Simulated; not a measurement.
# Nb5Si3: one candidate structure

Aim: relax Nb5Si3 from this start, structure reported for this formula (P6_3/mcm, No. 193), and see where it ends.

Computed with an electronic-structure code (DFT PBE, scalar-relativistic, plane waves, PAW, unless a step's input says otherwise).

### Step 1. The starting structure

Symmetry: P6_3/mcm, No. 193, hexagonal system. Conventional cell: a = 7.536 Å, b = 7.536 Å, c = 5.249 Å, α = 90.00°, β = 90.00°, γ = 120.00°. Around Nb (site symmetry m2m) lie 5 Si at 2.58 to 2.83 Å. Around Nb (site symmetry 32) lie 2 Nb at 2.62 Å and 6 Si at 2.67 Å. Si (site symmetry m2m) is surrounded by 9 Nb at 2.58 to 2.83 Å.

Coordinates:

```xyz
16
Lattice="7.5360 0.0000 0.0000 -3.7680 6.5264 0.0000 0.0000 0.0000 5.2490" Properties=species:S:1:pos:R:3 pbc="T T T"
Nb    1.8840    0.0000    1.3122
Nb    0.9420    1.6316    3.9367
Nb   -0.9420    1.6316    1.3122
Nb    5.6520    0.0000    3.9367
Nb    2.8260    4.8948    1.3122
Nb   -2.8260    4.8948    3.9367
Nb    0.0000    4.3509    0.0000
Nb    3.7680    2.1755    2.6245
Nb    3.7680    2.1755    0.0000
Nb    0.0000    4.3509    2.6245
Si    4.5970    0.0000    1.3122
Si    2.2985    3.9811    3.9367
Si   -2.2985    3.9811    1.3122
Si    2.9390    0.0000    3.9367
Si    1.4695    2.5453    1.3122
Si   -1.4695    2.5453    3.9367
```

### Step 2. Probe: one point at the start

The input, input.yaml:

```yaml
crystal:
  lattice:
    - [7.5360011072, 0.0, 0.0]
    - [-3.7680005536, 6.5263684018, 0.0]
    - [0.0, 0.0, 5.249]
  atoms:
    - { symbol: Nb, position: [0.25, 0.0, 0.25] }
    - { symbol: Nb, position: [0.25, 0.25, 0.75] }
    - { symbol: Nb, position: [0.0, 0.25, 0.25] }
    - { symbol: Nb, position: [0.75, 0.0, 0.75] }
    - { symbol: Nb, position: [0.75, 0.75, 0.25] }
    - { symbol: Nb, position: [0.0, 0.75, 0.75] }
    - { symbol: Nb, position: [0.3333333333, 0.6666666667, 0.0] }
    - { symbol: Nb, position: [0.6666666667, 0.3333333333, 0.5] }
    - { symbol: Nb, position: [0.6666666667, 0.3333333333, 0.0] }
    - { symbol: Nb, position: [0.3333333333, 0.6666666667, 0.5] }
    - { symbol: Si, position: [0.61, 0.0, 0.25] }
    - { symbol: Si, position: [0.61, 0.61, 0.75] }
    - { symbol: Si, position: [0.0, 0.61, 0.25] }
    - { symbol: Si, position: [0.39, 0.0, 0.75] }
    - { symbol: Si, position: [0.39, 0.39, 0.25] }
    - { symbol: Si, position: [0.0, 0.39, 0.75] }
basis:
  ecutwfc: 420
kpoints:
  mp_grid: { grid: [3, 3, 4] }
hamiltonian:
  xc: pbe
scf:
  occupations: { method: gaussian, width: 0.1 }
  lower_state_search: "off"
output:
  forces: true
  stress: true
  eigenvalues: true
```

The run is started by

```sh
dft run input.yaml --threads 1 --pin off --max-ram 2560MiB --backend cpu --events-out ev --progress --plain --runs-dir out
```

The program printed (excerpt; [...] marks lines left out):

```text
Warning: RAYON_NUM_THREADS=1 ignored (pool sized by the plan → 1); use --threads N
[...]
Pseudopotentials: kind: paw
Pseudopotential: Nb, paw, valence charge 13, recommended cutoff 420 eV (normal), Nb.paw
Pseudopotential: Si, paw, valence charge 4, recommended cutoff 420 eV (normal), Si.paw
Functional definition: PBE
[...]
Crystal: 16 atoms, lattice volume = 258.160 Å³
Basis set: ecut = 420 eV, 5129 PW (Γ), exchange–correlation on 108×108×72 points (8 copies of the dense FFT grid, shifted against one another)
Bands: 93, of which v1, the nominal top of the filled ones, is band 77 counted from 1 (76 counted from 0)
Symmetry: 24 space group operations
Space group: P63/mcm (ITA 193), of the structure as read, at distance tolerance 6.4e-5 Å
[...]
Entropy (-TS):   -0.034011 eV (-2.126 meV/atom)
Fermi energy:    16.081317 eV
[...]
--- Forces (eV/Å), atoms counted from 1 ---
  atom   1  Nb     0.09842810    -0.00000000     0.00000000
  atom   2  Nb     0.04921405     0.08524124     0.00000000
  atom   3  Nb    -0.04921405     0.08524124     0.00000000
  atom   4  Nb    -0.09842810    -0.00000000     0.00000000
  atom   5  Nb    -0.04921405    -0.08524124    -0.00000000
  atom   6  Nb     0.04921405    -0.08524124    -0.00000000
  atom   7  Nb    -0.00000000     0.00000000     0.00000000
  atom   8  Nb     0.00000000    -0.00000000     0.00000000
[...]
--- Stress (GPa, compression-positive) ---
        2.589154      -0.000000       0.000000
       -0.000000       2.589154       0.000000
        0.000000       0.000000       3.392121
  P = ⅓ Tr σ = 2.8568 GPa (28.568 kbar)
--- Band table (eV; the first three rows and the last of 9) ---
[...]
```

It took 16 s on 1 thread of Arm Neoverse V1, shared host; peak memory 0.58 GiB.

Read-out: pressure 2.9 GPa, largest force 0.32 eV/Å, gap on this mesh none (metal). The gap decides the next run's mesh: 6×6×8 points.

(Continued in part 2 of 3.)
